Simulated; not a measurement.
# BFH4O2Si: a spread of methods and bases, part 2 of 2

Gaussian basis; the settings change from run to run. The steps go on from the part before.

## 7. BLYP/ANO-RCC-VTZP

This run has finite nuclei.

Input file in.yaml:

```yaml
crystal:
  periodic: [false, false, false]
  atoms:
    - {symbol: O, position_ang: [1.152495, 0.650068, 1.702950]}
    - {symbol: Si, position_ang: [0.837636, -0.439796, 0.500221]}
    - {symbol: B, position_ang: [-0.701493, 0.193996, -0.670946]}
    - {symbol: O, position_ang: [-0.967976, -0.381619, -1.858983]}
    - {symbol: F, position_ang: [-1.488497, 1.196945, -0.250389]}
    - {symbol: H, position_ang: [0.401036, 1.098109, 2.092888]}
    - {symbol: H, position_ang: [2.093272, -0.579781, -0.278072]}
    - {symbol: H, position_ang: [0.493293, -1.781609, 1.056345]}
    - {symbol: H, position_ang: [-1.731266, -0.002612, -2.311113]}
basis:
  gaussian: {orbitals: ANO-RCC-VTZP, nuclear_model: gaussian}
hamiltonian: {xc: {name: BLYP}}
output: {forces: true}
```

Launch:

```console
$ dft run in.yaml --threads 2 --pin off --events-out ev --progress --plain --max-ram 4352MiB
```

Standard output, cut to the lines that bear on the results:

```text
Functional definition: BLYP
  name "BLYP"
  cite "Becke, Phys. Rev. A 38, 3098 (1988) doi:10.1103/PhysRevA.38.3098"
  cite "Lee, Yang & Parr, Phys. Rev. B 37, 785 (1988) doi:10.1103/PhysRevB.37.785"
[...]
1490 factors; their error is unknown
[...]
mean field -15458.80995934 eV, -568.1007876479 hartree, gradient 4.0e-5 eV, S^2 0.000000; 0 other end points of the search recorded, 0 dependent functions left out
[...]
reference -15458.81038002 eV, -568.1008031076 hartree; 24, 24 occupied and 186, 186 virtual orbitals, 1490 factors
Total energy: -15458.81038002 eV, -568.1008031076 hartree
Relativity: scalar
Atom 0 at     1.152495     0.650068     1.702950 Å, force     0.535248     0.300811     0.409784 eV/Å
Atom 1 at     0.837636    -0.439796     0.500221 Å, force    -0.098518    -0.539507    -0.562925 eV/Å
Atom 2 at    -0.701493     0.193996    -0.670946 Å, force     0.410864    -0.225336     0.220510 eV/Å
Atom 3 at    -0.967976    -0.381619    -1.858983 Å, force     0.292253    -0.473219    -0.310300 eV/Å
Atom 4 at    -1.488497     1.196945    -0.250389 Å, force    -0.421871     0.569075     0.269584 eV/Å
Atom 5 at     0.401036     1.098109     2.092888 Å, force    -0.361234     0.275178     0.253172 eV/Å
Atom 6 at     2.093272    -0.579781    -0.278072 Å, force     0.067623    -0.010481    -0.007795 eV/Å
Atom 7 at     0.493293    -1.781609     1.056345 Å, force     0.006373    -0.074046     0.033696 eV/Å
Atom 8 at    -1.731266    -0.002612    -2.311113 Å, force    -0.430737     0.177526    -0.305726 eV/Å
Dipole moment:    -0.411719     0.075111    -0.170125 e Å
```

Wall time 8.5 s (2 threads of Arm Neoverse V2, shared host).

Largest force 0.786 eV/Å, dipole 2.17 D.

## 8. B3LYP/STO-3G

This run has unrestricted orbitals, D4 dispersion.

in.yaml: that of step 7 with these lines changed.

```diff
@@ -13,4 +13,5 @@
 basis:
-  gaussian: {orbitals: ANO-RCC-VTZP, nuclear_model: gaussian}
-hamiltonian: {xc: {name: BLYP}}
+  gaussian: {orbitals: STO-3G}
+magnetization: {spin_polarized: true, initial_magnetization: 0}
+hamiltonian: {xc: {name: B3LYP}, dispersion: d4}
 output: {forces: true}
```

Launched as before.

Standard output, cut to the lines that bear on the results:

```text
Functional definition: B3LYP
  name "B3LYP"
  cite "Stephens, Devlin, Chabalowski & Frisch, J. Phys. Chem. 98, 11623 (1994) doi:10.1021/j100096a001"
  cite "Becke, Phys. Rev. A 38, 3098 (1988) doi:10.1103/PhysRevA.38.3098"
  cite "Lee, Yang & Parr, Phys. Rev. B 37, 785 (1988) doi:10.1103/PhysRevB.37.785"
  cite "Vosko, Wilk & Nusair, Can. J. Phys. 58, 1200 (1980) doi:10.1139/p80-159"
[...]
432 factors; integrals over basis functions are off by at most 4.7e-5 eV
[...]
mean field -15235.86091198 eV, -559.9075612779 hartree, gradient 2.3e-5 eV, S^2 0.000000; 0 other end points of the search recorded, 0 dependent functions left out
[...]
reference -15235.86109197 eV, -559.9075678924 hartree; 24, 24 occupied and 9, 9 virtual orbitals, 432 factors
Total energy: -15236.11327318 eV, -559.9168353809 hartree
Atom 0 at     1.152495     0.650068     1.702950 Å, force     3.915535    -0.292884     0.194613 eV/Å
Atom 1 at     0.837636    -0.439796     0.500221 Å, force    -1.084645    -1.334878    -1.778198 eV/Å
Atom 2 at    -0.701493     0.193996    -0.670946 Å, force     0.323471     0.537294     1.355536 eV/Å
Atom 3 at    -0.967976    -0.381619    -1.858983 Å, force     2.550671    -1.980124     0.467207 eV/Å
Atom 4 at    -1.488497     1.196945    -0.250389 Å, force     0.088160    -0.128119    -0.101678 eV/Å
Atom 5 at     0.401036     1.098109     2.092888 Å, force    -2.960067     1.060509     0.832059 eV/Å
Atom 6 at     2.093272    -0.579781    -0.278072 Å, force    -0.630394     0.076753     0.606858 eV/Å
Atom 7 at     0.493293    -1.781609     1.056345 Å, force     0.301769     0.678486    -0.262690 eV/Å
Atom 8 at    -1.731266    -0.002612    -2.311113 Å, force    -2.504499     1.382963    -1.313706 eV/Å
Dipole moment:    -0.521846     0.154012    -0.206782 e Å
```

It took 1.1 s on 2 threads of Arm Neoverse V2, shared host.

Largest force 3.931 eV/Å, dipole 2.80 D, ⟨S²⟩ 0.000.

## 9. revPBE/def2-mTZVPP

This run has unrestricted orbitals, atoms shaken by 0.15 Å, D4 dispersion.

Input file in.yaml:

```yaml
crystal:
  periodic: [false, false, false]
  atoms:
    - {symbol: O, position_ang: [1.354535, 0.523620, 1.551000]}
    - {symbol: Si, position_ang: [1.044783, -0.604125, 0.784162]}
    - {symbol: B, position_ang: [-0.768917, 0.040198, -0.579772]}
    - {symbol: O, position_ang: [-0.996791, -0.428615, -1.913918]}
    - {symbol: F, position_ang: [-1.543408, 1.173489, -0.140495]}
    - {symbol: H, position_ang: [0.417781, 1.259667, 1.981955]}
    - {symbol: H, position_ang: [1.975276, -0.475665, -0.216721]}
    - {symbol: H, position_ang: [0.504873, -1.770921, 1.225226]}
    - {symbol: H, position_ang: [-1.627480, -0.067708, -2.325753]}
basis:
  gaussian: {orbitals: def2-mTZVPP}
magnetization: {spin_polarized: true, initial_magnetization: 0}
hamiltonian: {xc: {name: revPBE}, dispersion: d4}
```

Same command.

Standard output:

```text
Functional definition: revPBE
  name "revPBE"
  cite "Zhang & Yang, Phys. Rev. Lett. 80, 890 (1998) doi:10.1103/PhysRevLett.80.890"
  cite "Perdew, Burke & Ernzerhof, Phys. Rev. Lett. 77, 3865 (1996) doi:10.1103/PhysRevLett.77.3865"
  parameter kappa = 1.245
  parameter beta = 0.06672455060314922
  exchange = pbe_x(kappa = kappa, mu = beta*pi^2/3)
  correlation = pbe_c(beta = beta)
1104 factors; their error is unknown
mean field evaluation 1: about -15414.3446 eV, gradient 6.4e1 eV
mean field evaluation 2: about -15350.6248 eV, gradient 1.4e2 eV
mean field evaluation 4: about -15427.1055 eV, gradient 1.5e1 eV
mean field evaluation 8: about -15427.7607 eV, gradient 1.6e-1 eV
mean field evaluation 16: about -15427.7483 eV, gradient 3.1e-4 eV
mean field -15427.74826673 eV, -566.9592914990 hartree, gradient 5.4e-5 eV, S^2 0.000000; 0 other end points of the search recorded, 0 dependent functions left out
reference -15427.74832028 eV, -566.9592934670 hartree; 24, 24 occupied and 114, 114 virtual orbitals, 1104 factors
Total energy: -15428.27347247 eV, -566.9785924538 hartree
```

It took 2.8 s on 2 threads of Arm Neoverse V2, shared host.

⟨S²⟩ 0.000.

## 10. PBE0-DH/def2-SVP

This run has charge -1, multiplicity 2, atoms shaken by 0.03 Å, high accuracy.

Input file in.yaml:

```yaml
crystal:
  periodic: [false, false, false]
  atoms:
    - {symbol: O, position_ang: [1.141544, 0.680166, 1.723737]}
    - {symbol: Si, position_ang: [0.857534, -0.463029, 0.531767]}
    - {symbol: B, position_ang: [-0.696965, 0.221063, -0.584401]}
    - {symbol: O, position_ang: [-0.983806, -0.415328, -1.878011]}
    - {symbol: F, position_ang: [-1.539791, 1.206743, -0.210484]}
    - {symbol: H, position_ang: [0.420679, 1.098583, 2.126780]}
    - {symbol: H, position_ang: [2.060115, -0.563600, -0.301871]}
    - {symbol: H, position_ang: [0.552863, -1.802570, 1.050511]}
    - {symbol: H, position_ang: [-1.682420, 0.005281, -2.303768]}
basis:
  gaussian: {orbitals: def2-SVP}
total_charge: -1
magnetization: {spin_polarized: true, initial_magnetization: 1}
hamiltonian: {xc: {name: PBE0-DH}}
accuracy: high
output: {forces: true}
```

The command is unchanged.

Standard output, cut to the lines that bear on the results:

```text
Functional definition: PBE0-DH
  name "PBE0-DH"
  cite "Brémond & Adamo, J. Chem. Phys. 135, 024106 (2011) doi:10.1063/1.3604569"
  cite "Perdew, Burke & Ernzerhof, Phys. Rev. Lett. 77, 3865 (1996) doi:10.1103/PhysRevLett.77.3865"
[...]
2061 factors; integrals over basis functions are off by at most 8.5e-9 eV
[...]
mean field -15407.95692928 eV, -566.2319732627 hartree, gradient 8.6e-8 eV, S^2 0.754994; 2 other end points of the search recorded, 0 dependent functions left out
9 core orbitals not correlated: weight in the atoms' cores, before any rotation towards them, 1.000 or more for the frozen orbitals, at most 0.000 for the correlated occupied ones
reference -15407.95693107 eV, -566.2319733287 hartree; 16, 15 occupied and 69, 70 virtual orbitals, 2061 factors
second order -24.51800112 eV of doubles, -0.00000000 eV of singles
[...]
Total energy: -15411.02168122 eV, -566.3446008190 hartree
Atom 0 at     1.141544     0.680166     1.723737 Å, force     2.329834    -0.783187     0.413899 eV/Å
Atom 1 at     0.857534    -0.463029     0.531767 Å, force    -3.311527     1.767059    -2.214040 eV/Å
Atom 2 at    -0.696965     0.221063    -0.584401 Å, force     2.294738    -1.945523    -0.793580 eV/Å
Atom 3 at    -0.983806    -0.415328    -1.878011 Å, force     1.728899    -0.901499     1.593886 eV/Å
Atom 4 at    -1.539791     1.206743    -0.210484 Å, force    -1.474301     1.412783     0.510581 eV/Å
Atom 5 at     0.420679     1.098583     2.126780 Å, force    -1.587209     0.609908     0.363478 eV/Å
Atom 6 at     2.060115    -0.563600    -0.301871 Å, force     1.015794    -0.435708     0.066790 eV/Å
Atom 7 at     0.552863    -1.802570     1.050511 Å, force     0.737380    -0.943715     0.939320 eV/Å
Atom 8 at    -1.682420     0.005281    -2.303768 Å, force    -1.733608     1.219882    -0.880334 eV/Å
Dipole moment:    -0.249364     0.248082     0.272985 e Å
```

Wall time 29 s (2 threads of Arm Neoverse V2, shared host); peak memory 0.83 GiB.

Largest force 4.358 eV/Å, ⟨S²⟩ 0.755.

## 11. All runs side by side

| level | charge | multiplicity | geometry | functions | energy (eV) | time |
| --- | --- | --- | --- | --- | --- | --- |
| r2SCANh/aug-cc-pVTZ | 1 | 2 | shaken | 326 | -15420.638 | 37 s |
| B2GP-PLYP/def2-mTZVP | 0 | 1 | relaxed | 120 | -15424.469 | 7 s |
| BHLYP/def2-TZVP | 0 | 3 | shaken, point charge | 185 | -15429.103 | 29 s |
| revPBE0/def2-mTZVP | 0 | 3 | relaxed | 120 | -15426.478 | 4.8 s |
| B2PLYP/def2-TZVP | 0 | 3 | scaled | 185 | -15423.386 | 28 s |
| BLYP/ANO-RCC-VTZP | 0 | 1 | relaxed | 210 | -15458.810 | 8.5 s |
| B3LYP/STO-3G | 0 | 1 | relaxed | 33 | -15236.113 | 1.1 s |
| revPBE/def2-mTZVPP | 0 | 1 | shaken | 138 | -15428.273 | 2.8 s |
| PBE0-DH/def2-SVP | -1 | 2 | shaken | 94 | -15411.022 | 29 s |

## 12. Summary of results

The summary covers parts 1 to 2.

```
                                         quantity                      value
                                             runs                          9
                                         quickest        B3LYP/STO-3G, 1.1 s
                                          slowest  r2SCANh/aug-cc-pVTZ, 37 s
spread of total energies, same state and geometry                   222.7 eV
                  dipole, same state and geometry             2.17 to 2.80 D
```

In words: r2SCANh/aug-cc-pVTZ took 35 times as long as B3LYP/STO-3G. The jobs differ in tasks and options as well as level. The totals spread over 223 eV; they can't be compared across methods or bases. Some of these runs are scalar-relativistic and others not, which shifts the totals of all-electron atoms past neon by eV; core potentials, where a basis has them, take the core out of the total altogether. At the PBE0-D4/def2-TZVP geometry and in the same state, runs without warnings or point charges leave forces up to 3.93 eV/Å (B3LYP/STO-3G). At that geometry and state the dipole changes by 29 % between the lowest and highest value.
